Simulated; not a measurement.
**Y: single points about a listed cell**

Aim: see how energy, forces, stress and gap of Y answer to further strains and shifts, swapped elements, distortions that keep the symmetry, other functionals. Nothing is relaxed unless a step says so.

Program: an electronic-structure code. Level of theory: DFT PBEsol, scalar-relativistic, plane waves, PAW. These are calculated values, not measurements.

1 further run of the same task is left out (set aside as unsound or not needed).

### Step 1. The structure to begin with

Symmetry: Fm-3m, No. 225, cubic system. The conventional cell has a = 4.970 Å, b = 4.970 Å, c = 4.970 Å, α = 90.00°, β = 90.00°, γ = 90.00°. Around Y (site symmetry m-3m) lie 12 Y at 3.51 Å.

As a file:

```cif
data_structure
_symmetry_space_group_name_H-M 'P 1'
_symmetry_Int_Tables_number 1
_cell_length_a 3.5143
_cell_length_b 3.5143
_cell_length_c 3.5143
_cell_angle_alpha 60.000
_cell_angle_beta 60.000
_cell_angle_gamma 60.000
_cell_volume 30.69
loop_
_atom_site_label
_atom_site_type_symbol
_atom_site_fract_x
_atom_site_fract_y
_atom_site_fract_z
_atom_site_occupancy
Y1 Y 0.00000 0.00000 0.00000 1
```

The structure comes from the Crystallography Open Database.

### Step 2. Another functional, on a distorted cell: PBE

What differs from the listed cell: strain xx, yy, zz, yz, xz, xy = +2.4, +2.4, +2.4, +0.0, +0.0, +0.0 %.

File input.yaml:

```yaml
crystal:
  lattice:
    - [0.0, 2.54516185, 2.54516185]
    - [2.54516185, 0.0, 2.54516185]
    - [2.54516185, 2.54516185, 0.0]
  atoms:
    - { symbol: "Y", position: [0.0, 0.0, 0.0] }
basis:
  ecutwfc: 420
kpoints:
  mp_grid: { grid: [14, 14, 14] }
hamiltonian:
  xc: pbe
scf:
  occupations: { method: gaussian, width: 0.1 }
output:
  forces: true
  stress: true
  eigenvalues: true
```

Started as:

```sh
$ dft run input.yaml --threads 1 --pin off --max-ram 1331MiB --backend cpu --events-out ev --progress --plain --runs-dir out
```

Standard output, shortened:

```text
Warning: RAYON_NUM_THREADS=1 ignored (pool sized by the plan → 1); use --threads N
[...]
Pseudopotentials: kind: paw
Pseudopotential: Y, paw, valence charge 11, recommended cutoff 420 eV (normal), Y.paw
Functional definition: PBE
[...]
Crystal: 1 atoms, lattice volume = 32.974 Å³
Basis set: ecut = 420 eV, 645 PW (Γ), exchange–correlation on 50×50×50 points (8 copies of the dense FFT grid, shifted against one another)
Bands: 10, of which v1, the nominal top of the filled ones, is band 6 counted from 1 (5 counted from 0)
Symmetry: 48 space group operations
Space group: Fm-3m (ITA 225), of the structure as read, at distance tolerance 3.2e-5 Å
k-points: 104 of 2744
[...]
SCF iter   1: F=—  HF=-3848.644806 eV  |F-HF|=—  |Δ(HF+E_count)|=         —  Δρ=1.70e-3  dr2=1.03e-3  ethr=1.77e-3  ⟨swp⟩=5.0  Hψ=5865  notcnv=0
[...]
SCF iter   6: F=-3848.644764 eV  HF=-3848.644764 eV  |F-HF|=2.45e-8  |Δ(HF+E_count)|=   1.61e-7  Δρ=1.25e-5  dr2=3.80e-8  ethr=9.09e-10  ⟨swp⟩=5.3  Hψ=4828  notcnv=0
[...]
SCF converged after 6 iterations
Free energy (F): -3848.644764 eV
[...]
E sigma→0 (E₀):  -3848.640424 eV
Entropy (-TS):   -0.008680 eV (-8.680 meV/atom)
Fermi energy:    9.354195 eV
[...]
--- Forces (eV/Å), atoms counted from 1 ---
  atom   1  Y      0.00000000     0.00000000    -0.00000000
[...]
--- Stress (GPa, compression-positive) ---
       -0.610893      -0.000000       0.000000
        0.000000      -0.610893       0.000000
       -0.000000      -0.000000      -0.610893
  P = ⅓ Tr σ = -0.6109 GPa (-6.109 kbar)
--- Band table (eV; the first three rows and the last of 104) ---
  k-point 0: bands = ["-33.3349", "-13.0547", "-13.0547", "-13.0547", "4.6471", "11.1176", "11.1176", "11.1176", "13.0929", "13.0929"]
[...]
```

It took 3.1 s on 1 thread of an x86-64 CPU, shared host; peak memory 0.33 GiB.

### Step 3. Substitution of an element, cell strained: Y → Sc, first probe

The change: Sc takes all sites of Y, and lengths are scaled by 0.937 as a first guess of the size; strain xx, yy, zz, yz, xz, xy = +2.8, +2.8, +2.8, +0.0, +0.0, +0.0 %.

File input.yaml:

```yaml
crystal:
  lattice:
    - [0.0, 2.3926793726, 2.3926793726]
    - [2.3926793726, 0.0, 2.3926793726]
    - [2.3926793726, 2.3926793726, 0.0]
  atoms:
    - { symbol: Sc, position: [0.0, 0.0, 0.0] }
basis:
  ecutwfc: 420
kpoints:
  mp_grid: { grid: [6, 6, 6] }
hamiltonian:
  xc: pbesol
scf:
  occupations: { method: gaussian, width: 0.1 }
output:
  forces: true
  stress: true
  eigenvalues: true
```

Started as:

```sh
$ dft run input.yaml --threads 1 --pin off --max-ram 1331MiB --backend cpu --events-out ev --progress --plain --runs-dir out
```

Standard output, shortened:

```text
Warning: RAYON_NUM_THREADS=1 ignored (pool sized by the plan → 1); use --threads N
[...]
Pseudopotentials: kind: paw
Pseudopotential: Sc, paw, valence charge 11, recommended cutoff 420 eV (normal), Sc.paw
Functional definition: PBEsol
[...]
Crystal: 1 atoms, lattice volume = 27.396 Å³
Basis set: ecut = 420 eV, 531 PW (Γ), exchange–correlation on 48×48×48 points (8 copies of the dense FFT grid, shifted against one another)
Bands: 10, of which v1, the nominal top of the filled ones, is band 6 counted from 1 (5 counted from 0)
Symmetry: 48 space group operations
Space group: Fm-3m (ITA 225), of the structure as read, at distance tolerance 3.0e-5 Å
k-points: 16 of 216
[...]
SCF iter   1: F=—  HF=-2111.253470 eV  |F-HF|=—  |Δ(HF+E_count)|=         —  Δρ=3.31e-3  dr2=2.90e-3  ethr=1.77e-3  ⟨swp⟩=4.3  Hψ=816  notcnv=0
[...]
SCF iter   6: F=-2111.252088 eV  HF=-2111.252088 eV  |F-HF|=8.64e-12  |Δ(HF+E_count)|=   7.83e-9  Δρ=4.63e-7  dr2=2.86e-11  ethr=3.25e-10  ⟨swp⟩=2.7  Hψ=525  notcnv=0
[...]
SCF converged after 6 iterations
Free energy (F): -2111.252088 eV
[...]
E sigma→0 (E₀):  -2111.248764 eV
Entropy (-TS):   -0.006648 eV (-6.648 meV/atom)
Fermi energy:    8.043878 eV
[...]
--- Forces (eV/Å), atoms counted from 1 ---
  atom   1  Sc    -0.00000000     0.00000000     0.00000000
[...]
--- Stress (GPa, compression-positive) ---
       -6.442049       0.000000       0.000000
        0.000000      -6.442049       0.000000
        0.000000       0.000000      -6.442049
  P = ⅓ Tr σ = -6.4420 GPa (-64.420 kbar)
--- Band table (eV; the first three rows and the last of 16) ---
  k-point 0: bands = ["-41.4658", "-20.0136", "-20.0136", "-20.0136", "3.0823", "9.4816", "9.4816", "9.4816", "10.6746", "10.6746"]
[...]
```

Wall time 0.9 s (1 thread of an x86-64 CPU, shared host); peak memory 0.28 GiB.

### Step 4. One element swapped, cell strained: Y → Sc

Edit input.yaml of step 3 so:

```diff
@@ -10,3 +10,3 @@
 kpoints:
-  mp_grid: { grid: [6, 6, 6] }
+  mp_grid: { grid: [16, 16, 16] }
 hamiltonian:
```

Started as:

```sh
$ dft run input.yaml --threads 1 --pin off --max-ram 1331MiB --backend cpu --events-out ev --progress --plain --runs-dir out
```

Standard output, shortened:

```text
Warning: RAYON_NUM_THREADS=1 ignored (pool sized by the plan → 1); use --threads N
[...]
Pseudopotentials: kind: paw
Pseudopotential: Sc, paw, valence charge 11, recommended cutoff 420 eV (normal), Sc.paw
Functional definition: PBEsol
[...]
Crystal: 1 atoms, lattice volume = 27.396 Å³
Basis set: ecut = 420 eV, 531 PW (Γ), exchange–correlation on 48×48×48 points (8 copies of the dense FFT grid, shifted against one another)
Bands: 10, of which v1, the nominal top of the filled ones, is band 6 counted from 1 (5 counted from 0)
Symmetry: 48 space group operations
Space group: Fm-3m (ITA 225), of the structure as read, at distance tolerance 3.0e-5 Å
k-points: 145 of 4096
[...]
SCF iter   1: F=—  HF=-2111.244455 eV  |F-HF|=—  |Δ(HF+E_count)|=         —  Δρ=3.34e-3  dr2=2.81e-3  ethr=1.77e-3  ⟨swp⟩=4.2  Hψ=7405  notcnv=0
[...]
SCF iter   6: F=-2111.243100 eV  HF=-2111.243100 eV  |F-HF|=4.55e-13  |Δ(HF+E_count)|=  4.87e-10  Δρ=1.72e-7  dr2=3.93e-12  ethr=3.75e-12  ⟨swp⟩=1.7  Hψ=4620  notcnv=0
[...]
SCF converged after 6 iterations
Free energy (F): -2111.243100 eV
[...]
E sigma→0 (E₀):  -2111.237227 eV
Entropy (-TS):   -0.011746 eV (-11.746 meV/atom)
Fermi energy:    8.051245 eV
[...]
--- Forces (eV/Å), atoms counted from 1 ---
  atom   1  Sc    -0.00000000     0.00000000     0.00000000
[...]
--- Stress (GPa, compression-positive) ---
       -6.346403      -0.000000      -0.000000
        0.000000      -6.346403      -0.000000
        0.000000       0.000000      -6.346403
  P = ⅓ Tr σ = -6.3464 GPa (-63.464 kbar)
--- Band table (eV; the first three rows and the last of 145) ---
  k-point 0: bands = ["-41.4620", "-20.0101", "-20.0101", "-20.0101", "3.0824", "9.4840", "9.4840", "9.4840", "10.6778", "10.6778"]
[...]
```

Wall time 4.3 s (1 thread of an x86-64 CPU, shared host); peak memory 0.35 GiB.

### Step 5. Functional and cell changed: r2SCAN

The change: strain xx, yy, zz, yz, xz, xy = +1.6, +1.6, +1.6, +0.0, +0.0, +0.0 %.

File input.yaml:

```yaml
crystal:
  lattice:
    - [0.0, 2.5259528, 2.5259528]
    - [2.5259528, 0.0, 2.5259528]
    - [2.5259528, 2.5259528, 0.0]
  atoms:
    - { symbol: "Y", position: [0.0, 0.0, 0.0] }
basis:
  ecutwfc: 500
kpoints:
  mp_grid: { grid: [14, 14, 14] }
hamiltonian:
  xc: r2scan
scf:
  occupations: { method: gaussian, width: 0.1 }
output:
  forces: true
  stress: true
  eigenvalues: true
  populations: true
```

Started as:

```sh
$ dft run input.yaml --threads 1 --pin off --max-ram 1331MiB --backend cpu --events-out ev --progress --plain --runs-dir out
```

Standard output, shortened:

```text
Warning: RAYON_NUM_THREADS=1 ignored (pool sized by the plan → 1); use --threads N
[...]
Pseudopotentials: kind: paw
Pseudopotential: Y, paw, valence charge 11, recommended cutoff 500 eV (meta_gga), Y.paw
Functional definition: r2SCAN
[...]
Crystal: 1 atoms, lattice volume = 32.233 Å³
Basis set: ecut = 500 eV, 869 PW (Γ), exchange–correlation on 108×108×108 points (64 copies of the dense FFT grid, shifted against one another)
Bands: 10, of which v1, the nominal top of the filled ones, is band 6 counted from 1 (5 counted from 0)
Symmetry: 48 space group operations
Space group: Fm-3m (ITA 225), of the structure as read, at distance tolerance 3.2e-5 Å
k-points: 104 of 2744
[...]
SCF iter   1: F=—  HF=-3859.634769 eV  |F-HF|=—  |Δ(HF+E_count)|=         —  Δρ=4.30e-3  dr2=3.43e-3  dr2_τ=1.55e-3  ethr=1.77e-3  ⟨swp⟩=5.0  Hψ=6000  notcnv=0
[...]
SCF iter   6: F=-3859.660794 eV  HF=-3859.660794 eV  |F-HF|=1.22e-8  |Δ(HF+E_count)|=   3.14e-7  Δρ=6.51e-6  dr2=9.60e-9  dr2_τ=2.17e-10  ethr=9.09e-10  ⟨swp⟩=5.6  Hψ=4563  notcnv=0
[...]
SCF converged after 6 iterations
Free energy (F): -3859.660794 eV
[...]
E sigma→0 (E₀):  -3859.656975 eV
Entropy (-TS):   -0.007638 eV (-7.638 meV/atom)
Fermi energy:    9.653643 eV
[...]
--- Forces (eV/Å), atoms counted from 1 ---
  atom   1  Y      0.00000000    -0.00000000     0.00000000
[...]
--- Stress (GPa, compression-positive) ---
        1.158551       0.000000       0.000000
        0.000000       1.158551       0.000000
        0.000000      -0.000000       1.158551
  P = ⅓ Tr σ = 1.1586 GPa (11.586 kbar)
--- Band table (eV; the first three rows and the last of 104) ---
  k-point 0: bands = ["-34.5182", "-13.5450", "-13.5450", "-13.5450", "4.6202", "11.6901", "11.6901", "11.6901", "13.8519", "13.8519"]
[...]
--- Löwdin populations: 1 site ---
  site symbol       q [e]
     0      Y     10.9313
  spilling = 0.006247 (of n_electrons = 11.000000)
```

It took 9.3 s on 1 thread of an x86-64 CPU, shared host; peak memory 0.42 GiB.

By site:

```csv
atom,Löwdin electrons
Y1,10.93
```

### Step 6. A change within the space group

What differs from the listed cell: strain xx, yy, zz, yz, xz, xy = +3.9, +3.9, +3.9, +0.0, +0.0, +0.0 %.

File input.yaml:

```yaml
crystal:
  lattice:
    - [0.0, 2.58288415, 2.58288415]
    - [2.58288415, 0.0, 2.58288415]
    - [2.58288415, 2.58288415, 0.0]
  atoms:
    - { symbol: "Y", position: [0.0, 0.0, 0.0] }
basis:
  ecutwfc: 420
kpoints:
  mp_grid: { grid: [14, 14, 14] }
hamiltonian:
  xc: pbesol
scf:
  occupations: { method: gaussian, width: 0.1 }
output:
  forces: true
  stress: true
  eigenvalues: true
  populations: true
```

Started as:

```sh
$ dft run input.yaml --threads 1 --pin off --max-ram 1331MiB --backend cpu --events-out ev --progress --plain --runs-dir out
```

Standard output, shortened:

```text
Warning: RAYON_NUM_THREADS=1 ignored (pool sized by the plan → 1); use --threads N
[...]
Pseudopotentials: kind: paw
Pseudopotential: Y, paw, valence charge 11, recommended cutoff 420 eV (normal), Y.paw
Functional definition: PBEsol
[...]
Crystal: 1 atoms, lattice volume = 34.462 Å³
Basis set: ecut = 420 eV, 645 PW (Γ), exchange–correlation on 50×50×50 points (8 copies of the dense FFT grid, shifted against one another)
Bands: 10, of which v1, the nominal top of the filled ones, is band 6 counted from 1 (5 counted from 0)
Symmetry: 48 space group operations
Space group: Fm-3m (ITA 225), of the structure as read, at distance tolerance 3.3e-5 Å
k-points: 104 of 2744
[...]
SCF iter   1: F=—  HF=-3795.009609 eV  |F-HF|=—  |Δ(HF+E_count)|=         —  Δρ=2.38e-3  dr2=1.68e-3  ethr=1.77e-3  ⟨swp⟩=5.0  Hψ=5868  notcnv=0
[...]
SCF iter   6: F=-3795.009353 eV  HF=-3795.009353 eV  |F-HF|=1.71e-8  |Δ(HF+E_count)|=   1.05e-7  Δρ=9.50e-6  dr2=2.43e-8  ethr=9.09e-10  ⟨swp⟩=5.2  Hψ=4454  notcnv=0
[...]
SCF converged after 6 iterations
Free energy (F): -3795.009353 eV
[...]
E sigma→0 (E₀):  -3795.004879 eV
Entropy (-TS):   -0.008948 eV (-8.948 meV/atom)
Fermi energy:    8.753798 eV
[...]
--- Forces (eV/Å), atoms counted from 1 ---
  atom   1  Y      0.00000000     0.00000000    -0.00000000
[...]
--- Stress (GPa, compression-positive) ---
       -3.891799      -0.000000       0.000000
       -0.000000      -3.891799      -0.000000
        0.000000       0.000000      -3.891799
  P = ⅓ Tr σ = -3.8918 GPa (-38.918 kbar)
--- Band table (eV; the first three rows and the last of 104) ---
  k-point 0: bands = ["-33.9634", "-13.7273", "-13.7273", "-13.7273", "4.1007", "10.4577", "10.4577", "10.4577", "12.3307", "12.3307"]
[...]
--- Löwdin populations: 1 site ---
  site symbol       q [e]
     0      Y     10.9360
  spilling = 0.005821 (of n_electrons = 11.000000)
```

Wall time 4.9 s (1 thread of an x86-64 CPU, shared host); peak memory 0.34 GiB.

By site:

```csv
atom,Löwdin electrons
Y1,10.94
```

[end of part 1 of 2]
